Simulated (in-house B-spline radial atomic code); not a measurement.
# U⁴⁰⁺: binding energies from hole states

Aim: the cost of two holes at once in U⁴⁰⁺, against the sum of the two single holes.

Method: Dirac-Hartree-Fock, average of configuration, Fermi nucleus, basis-set limit. Code: in-house B-spline radial atomic code version 1.

## (1) The system

```
element       : uranium (Z = 92)
charge        : +40
electrons     : 52
configuration : [Kr] 4d10 4f6
Hamiltonian   : Dirac-Coulomb
nucleus       : Fermi, rms radius 5.857 fm
```

Outer shells as boxes (Hund's rule):

[Kr] 4d10 4f6
```
[Kr] core
4d [↑↓][↑↓][↑↓][↑↓][↑↓]
4f [↑ ][↑ ][↑ ][↑ ][↑ ][↑ ][  ]
```

The boxes draw the filling by Hund's rule, which heavy ions in jj coupling don't follow; these runs average over all states of the configuration.

The run's settings:

```ini
Z = 92
electrons = 52.0
configuration = [Kr] 4d10 4f6
hamiltonian = dirac
method = hf
spin_polarised = False
nucleus = fermi
rms_radius = 5.8571
mass_number = 238
atomic_mass = 238.050786936
speed_of_light = 137.035999084
```

From the earlier run of the reference: total energy -27127.377057 hartree. Levels, eight at most:

```
orbital  occupation  energy (eV)  <r> (bohr)
  3d5/2           6     -5160.21      0.1395
  4s1/2           2     -2908.91      0.3087
  4p1/2           2     -2742.49      0.3056
  4p3/2           4     -2479.98      0.3350
  4d3/2           4     -2214.37      0.3263
  4d5/2           6     -2163.39      0.3349
  4f5/2     2.57143     -1845.90      0.3096
  4f7/2     3.42857     -1831.71      0.3133
```

Single holes known from earlier runs (ΔSCF): 1s 117953.1 eV, 2s 23481.3 eV, 3p3/2 5899.72 eV, 4s 2906.08 eV, 4d3/2 2211.74 eV.

## (2) The 3p3/2 and 4d3/2 holes

In configurations, a minus sign after the shell means j = l − 1/2 and a plus sign j = l + 1/2; the count of electrons follows.

Changes to the settings of step 1:

```diff
@@ -1,4 +1,4 @@
 Z = 92
-electrons = 52.0
-configuration = [Kr] 4d10 4f6
+electrons = 50.0
+configuration = 1s2 2s2 2p6 3s2 3p-2 3p+3 3d10 4s2 4p6 4d-3 4d+6 4f6
 hamiltonian = dirac
```

From the run's result record (rounded, not every field):

```text
{
  "status": "converged",
  "scf [iteration, energy, orbital gradient]": [
    [1, -26694.1196583, 8.42],
    [2, -26818.6131676, 1.82],
    [3, -26825.1292207, 0.679],
    [4, -26826.0967521, 0.258],
    [5, -26826.2516844, 0.0653],
    [6, -26826.2613654, 0.00142],
    [7, -26826.2613699, 1.13e-05],
    [8, -26826.2613699, 1.78e-07]
  ],
  "energy [hartree]": {"total": -26826.2613699, "kinetic": 33016.0823993, "nuclear": -65955.3296117, "coulomb": 6493.35756933, "exact_exchange": -380.371726841},
  "breit [hartree]": {"gaunt": 40.80488, "retardation": -4.243726, "frequency_dependence": -0.959421},
  "qed [hartree]": {"self_energy": 33.77379, "uehling": -8.431918, "wichmann_kroll": 0.4491424},
  "total_with_corrections [hartree]": -26764.8323774,
  "orbitals [hartree, bohr; first row names the columns]": [
    ["name", "occ", "eps", "<r>"],
    ["1s1/2", 2.0, -4348.0716, 0.013657],
    ["2s1/2", 2.0, -873.76483, 0.056485],
    ["2p1/2", 2.0, -844.33186, 0.045788],
    ["2p3/2", 4.0, -703.13521, 0.056003],
    ["3s1/2", 2.0, -271.16729, 0.146],
    ["3p1/2", 2.0, -258.26786, 0.13715],
    ["3p3/2", 3.0, -224.9697, 0.15536],
    ["3d3/2", 4.0, -204.24547, 0.13365],
    ["3d5/2", 6.0, -197.3871, 0.13866],
    ["4s1/2", 2.0, -112.51028, 0.3055],
    ["4p1/2", 2.0, -106.29694, 0.30192],
    ["4p3/2", 4.0, -96.499807, 0.33009],
    ["4d3/2", 3.0, -86.909935, 0.32049],
    ["4d5/2", 6.0, -84.972293, 0.32898],
    ["4f5/2", 2.5714, -73.452718, 0.30163],
    ["4f7/2", 3.4286, -72.992045, 0.30558]
  ],
  "sum_r [bohr^k]": {"-1": 717.0546, "1": 10.14871, "2": 3.06277},
  "energy_minus_base [hartree]": 301.115687,
  "energy_minus_base_with_corrections [hartree]": 300.582115
}
```

Run time: 0.69 s. Hardware: 1 thread, shared host.

energy_minus_base is the energy less that of the reference run.

## (3) The 1s and 4d3/2 holes

Changes to the settings of step 2:

```diff
@@ -2,3 +2,3 @@
 electrons = 50.0
-configuration = 1s2 2s2 2p6 3s2 3p-2 3p+3 3d10 4s2 4p6 4d-3 4d+6 4f6
+configuration = 1s1 2s2 2p6 3s2 3p6 3d10 4s2 4p6 4d-3 4d+6 4f6
 hamiltonian = dirac
```

Results of the run:

```text
{
  "status": "converged",
  "scf [iteration, energy, orbital gradient]": [
    [1, -22559.9031162, 7.9],
    [2, -22698.7685166, 1.54],
    [3, -22706.6240893, 0.568],
    [4, -22707.7731847, 0.206],
    [5, -22707.9534539, 0.0598],
    [6, -22707.9652436, 0.00089],
    [7, -22707.9652464, 2.98e-05],
    [8, -22707.9652464, 2.63e-07]
  ],
  "energy [hartree]": {"total": -22707.9652464, "kinetic": 27423.0152763, "nuclear": -56029.8411686, "coulomb": 6216.52656465, "exact_exchange": -317.6659188},
  "breit [hartree]": {"gaunt": 21.79469, "retardation": -2.890047, "frequency_dependence": -0.5537515},
  "qed [hartree]": {"self_energy": 21.28195, "uehling": -5.121613, "wichmann_kroll": 0.2726885},
  "total_with_corrections [hartree]": -22673.1484933,
  "orbitals [hartree, bohr; first row names the columns]": [
    ["name", "occ", "eps", "<r>"],
    ["1s1/2", 1.0, -4405.7144, 0.013633],
    ["2s1/2", 2.0, -886.26921, 0.056009],
    ["2p1/2", 2.0, -861.70247, 0.045183],
    ["2p3/2", 4.0, -715.27606, 0.055387],
    ["3s1/2", 2.0, -274.32881, 0.14484],
    ["3p1/2", 2.0, -261.95236, 0.1356],
    ["3p3/2", 4.0, -227.40502, 0.15343],
    ["3d3/2", 4.0, -206.33597, 0.13231],
    ["3d5/2", 6.0, -199.37831, 0.13744],
    ["4s1/2", 2.0, -113.20552, 0.30374],
    ["4p1/2", 2.0, -107.17081, 0.29955],
    ["4p3/2", 4.0, -97.163427, 0.32842],
    ["4d3/2", 3.0, -87.333396, 0.31872],
    ["4d5/2", 6.0, -85.347032, 0.32732],
    ["4f5/2", 2.5714, -73.423535, 0.30121],
    ["4f7/2", 3.4286, -72.990821, 0.30504]
  ],
  "sum_r [bohr^k]": {"-1": 609.1106, "1": 10.22675, "2": 3.056991},
  "energy_minus_base [hartree]": 4419.41181,
  "energy_minus_base_with_corrections [hartree]": 4392.266
}
```

It took 0.72 s on 1 thread, shared host.

Radial density 4πr²n(r) and radial functions P(r) = rR(r):

```csv
r (bohr),4πr²n,1s1/2,4d5/2,4f7/2
0.00112,16.09,3.0574,0.0001,0.0000
0.00162,25.42,3.8452,0.0001,0.0000
0.00233,38.25,4.7216,0.0004,0.0000
0.00335,54.27,5.6323,0.0012,0.0000
0.00483,71.19,6.4537,0.0033,0.0000
0.00696,83.89,6.9639,0.0090,0.0001
0.0100,88.07,6.8992,0.0237,0.0004
0.0144,88.98,6.0476,0.0603,0.0016
0.0208,106.9,4.4310,0.1458,0.0059
0.0299,151.1,2.5375,0.3209,0.0205
0.0431,178.4,1.0133,0.6292,0.0662
0.0621,152.5,0.2475,1.0264,0.1921
0.0894,154.2,0.0312,1.2405,0.4831
0.129,165.3,-0.0010,0.7641,1.0113
0.185,99.79,-0.0021,-0.5610,1.6406
0.267,97.24,0.0003,-1.8412,1.9385
0.385,64.41,0.0009,-1.7457,1.4817
0.554,9.398,0.0003,-0.7137,0.6260
0.798,0.1938,0.0000,-0.1040,0.1112
1.15,0.0002960,0.0000,-0.0036,0.0055
```

On the record's full grid the radial density has clear maxima near r = 0.010, 0.043, 0.11, 0.27 bohr.

## (4) The 2s and 4d3/2 holes

Changes to the settings of step 3:

```diff
@@ -2,3 +2,3 @@
 electrons = 50.0
-configuration = 1s1 2s2 2p6 3s2 3p6 3d10 4s2 4p6 4d-3 4d+6 4f6
+configuration = 1s2 2s1 2p6 3s2 3p6 3d10 4s2 4p6 4d-3 4d+6 4f6
 hamiltonian = dirac
```

Results of the run:

```text
{
  "status": "converged",
  "scf [iteration, energy, orbital gradient]": [
    [1, -26035.879473, 7.86],
    [2, -26171.002173, 1.62],
    [3, -26178.5252161, 0.599],
    [4, -26179.6282849, 0.22],
    [5, -26179.80185, 0.0598],
    [6, -26179.8131358, 0.00102],
    [7, -26179.8131397, 2.03e-05],
    [8, -26179.8131397, 2.5e-07]
  ],
  "energy [hartree]": {"total": -26179.8131397, "kinetic": 31955.1668624, "nuclear": -64145.3150674, "coulomb": 6373.8348647, "exact_exchange": -363.499799421},
  "breit [hartree]": {"gaunt": 38.92343, "retardation": -4.102055, "frequency_dependence": -1.0403},
  "qed [hartree]": {"self_energy": 31.77427, "uehling": -7.908093, "wichmann_kroll": 0.4226009},
  "total_with_corrections [hartree]": -26121.708608,
  "orbitals [hartree, bohr; first row names the columns]": [
    ["name", "occ", "eps", "<r>"],
    ["1s1/2", 2.0, -4359.5192, 0.013658],
    ["2s1/2", 1.0, -881.01628, 0.056479],
    ["2p1/2", 2.0, -851.14711, 0.045619],
    ["2p3/2", 4.0, -708.92931, 0.055751],
    ["3s1/2", 2.0, -272.94156, 0.14534],
    ["3p1/2", 2.0, -260.2489, 0.13639],
    ["3p3/2", 4.0, -226.42787, 0.15402],
    ["3d3/2", 4.0, -206.09228, 0.13262],
    ["3d5/2", 6.0, -199.22369, 0.13768],
    ["4s1/2", 2.0, -112.82262, 0.30465],
    ["4p1/2", 2.0, -106.70191, 0.30079],
    ["4p3/2", 4.0, -96.886037, 0.32932],
    ["4d3/2", 3.0, -87.257245, 0.31912],
    ["4d5/2", 6.0, -85.29671, 0.32761],
    ["4f5/2", 2.5714, -73.492423, 0.30095],
    ["4f7/2", 3.4286, -73.05741, 0.30477]
  ],
  "sum_r [bohr^k]": {"-1": 697.3706, "1": 10.20409, "2": 3.062907},
  "energy_minus_base [hartree]": 947.563917,
  "energy_minus_base_with_corrections [hartree]": 943.705885
}
```

Wall time 0.69 s (1 thread, shared host).

## (5) The 4s and 4d3/2 holes

Changes to the settings of step 4:

```diff
@@ -2,3 +2,3 @@
 electrons = 50.0
-configuration = 1s2 2s1 2p6 3s2 3p6 3d10 4s2 4p6 4d-3 4d+6 4f6
+configuration = 1s2 2s2 2p6 3s2 3p6 3d10 4s1 4p6 4d-3 4d+6 4f6
 hamiltonian = dirac
```

Results of the run:

```text
{
  "status": "converged",
  "scf [iteration, energy, orbital gradient]": [
    [1, -26812.5434301, 8.21],
    [2, -26929.49479, 1.37],
    [3, -26935.7354202, 0.503],
    [4, -26936.652306, 0.185],
    [5, -26936.7974447, 0.0529],
    [6, -26936.8067432, 0.00111],
    [7, -26936.8067478, 1.27e-05],
    [8, -26936.8067478, 1.51e-07]
  ],
  "energy [hartree]": {"total": -26936.8067478, "kinetic": 33102.3891741, "nuclear": -66218.1848405, "coulomb": 6564.23440213, "exact_exchange": -385.245483491},
  "breit [hartree]": {"gaunt": 41.18176, "retardation": -4.3112, "frequency_dependence": -1.006461},
  "qed [hartree]": {"self_energy": 33.68242, "uehling": -8.391204, "wichmann_kroll": 0.4471382},
  "total_with_corrections [hartree]": -26875.1681785,
  "orbitals [hartree, bohr; first row names the columns]": [
    ["name", "occ", "eps", "<r>"],
    ["1s1/2", 2.0, -4344.8115, 0.013658],
    ["2s1/2", 2.0, -871.08539, 0.056512],
    ["2p1/2", 2.0, -841.48884, 0.04581],
    ["2p3/2", 4.0, -700.61064, 0.055988],
    ["3s1/2", 2.0, -269.87715, 0.14643],
    ["3p1/2", 2.0, -256.60285, 0.1375],
    ["3p3/2", 4.0, -223.41586, 0.15526],
    ["3d3/2", 4.0, -202.49565, 0.13412],
    ["3d5/2", 6.0, -195.87751, 0.13918],
    ["4s1/2", 1.0, -112.11272, 0.30642],
    ["4p1/2", 2.0, -105.52402, 0.30327],
    ["4p3/2", 4.0, -95.889077, 0.33207],
    ["4d3/2", 3.0, -86.365556, 0.32228],
    ["4d5/2", 6.0, -84.465435, 0.33074],
    ["4f5/2", 2.5714, -72.921736, 0.30418],
    ["4f7/2", 3.4286, -72.512223, 0.30792]
  ],
  "sum_r [bohr^k]": {"-1": 719.9109, "1": 10.04678, "2": 3.016949},
  "energy_minus_base [hartree]": 190.570309,
  "energy_minus_base_with_corrections [hartree]": 190.246314
}
```

Run time: 0.69 s. Hardware: 1 thread, shared host.

## (6) The 1s and 1s holes

Changes to the settings of step 5:

```diff
@@ -2,3 +2,3 @@
 electrons = 50.0
-configuration = 1s2 2s2 2p6 3s2 3p6 3d10 4s1 4p6 4d-3 4d+6 4f6
+configuration = 2s2 2p6 3s2 3p6 3d10 4s2 4p6 4d10 4f6
 hamiltonian = dirac
```

Results of the run:

```text
{
  "status": "converged",
  "scf [iteration, energy, orbital gradient]": [
    [1, -18215.4801551, 7.62],
    [2, -18381.585508, 1.72],
    [3, -18391.5504441, 0.625],
    [4, -18392.9937429, 0.228],
    [5, -18393.2168087, 0.0612],
    [6, -18393.2318879, 0.000679],
    [7, -18393.2318894, 3.79e-05],
    [8, -18393.2318894, 4.07e-07]
  ],
  "energy [hartree]": {"total": -18393.2318894, "kinetic": 21592.3112542, "nuclear": -45659.2535017, "coulomb": 5992.2373609, "exact_exchange": -318.527002723},
  "breit [hartree]": {"gaunt": 13.88372, "retardation": -1.38317, "frequency_dependence": -0.06931325},
  "qed [hartree]": {"self_energy": 8.51173, "uehling": -1.75105, "wichmann_kroll": 0.09318533},
  "total_with_corrections [hartree]": -18373.9171595,
  "orbitals [hartree, bohr; first row names the columns]": [
    ["name", "occ", "eps", "<r>"],
    ["2s1/2", 2.0, -901.58603, 0.055557],
    ["2p1/2", 2.0, -882.37856, 0.04457],
    ["2p3/2", 4.0, -730.1582, 0.054798],
    ["3s1/2", 2.0, -278.79643, 0.14342],
    ["3p1/2", 2.0, -267.46562, 0.13377],
    ["3p3/2", 4.0, -231.49891, 0.15163],
    ["3d3/2", 4.0, -210.37751, 0.13038],
    ["3d5/2", 6.0, -202.982, 0.13574],
    ["4s1/2", 2.0, -114.51239, 0.30088],
    ["4p1/2", 2.0, -108.88726, 0.29587],
    ["4p3/2", 4.0, -98.292118, 0.325],
    ["4d3/2", 4.0, -88.31598, 0.31531],
    ["4d5/2", 6.0, -86.209228, 0.32393],
    ["4f5/2", 2.5714, -74.099443, 0.29822],
    ["4f7/2", 3.4286, -73.502708, 0.30202]
  ],
  "sum_r [bohr^k]": {"-1": 496.3275, "1": 10.417, "2": 3.106441},
  "energy_minus_base [hartree]": 8734.14517,
  "energy_minus_base_with_corrections [hartree]": 8691.49733
}
```

It took 0.63 s on 1 thread, shared host.

## (7) Binding energies

| two holes | ΔSCF (eV) | less the two single holes (eV) |
| --- | --- | --- |
| 3p3/2 and 4d3/2 | 8193.78 | 82.31 |
| 1s and 4d3/2 | 120258.3 | 93.45 |
| 2s and 4d3/2 | 25784.5 | 91.46 |
| 4s and 4d3/2 | 5185.68 | 67.86 |
| 1s and 1s | 237668.2 | 1761.94 |

**Reading.** Two holes cost more than the sum of each, because the second electron leaves a more charged ion. The excess runs from 67.9 eV (4s and 4d3/2) to 1761.9 eV (1s and 1s); it tends to be largest where both holes are compact. Values are for the free ion, measured from the vacuum level.
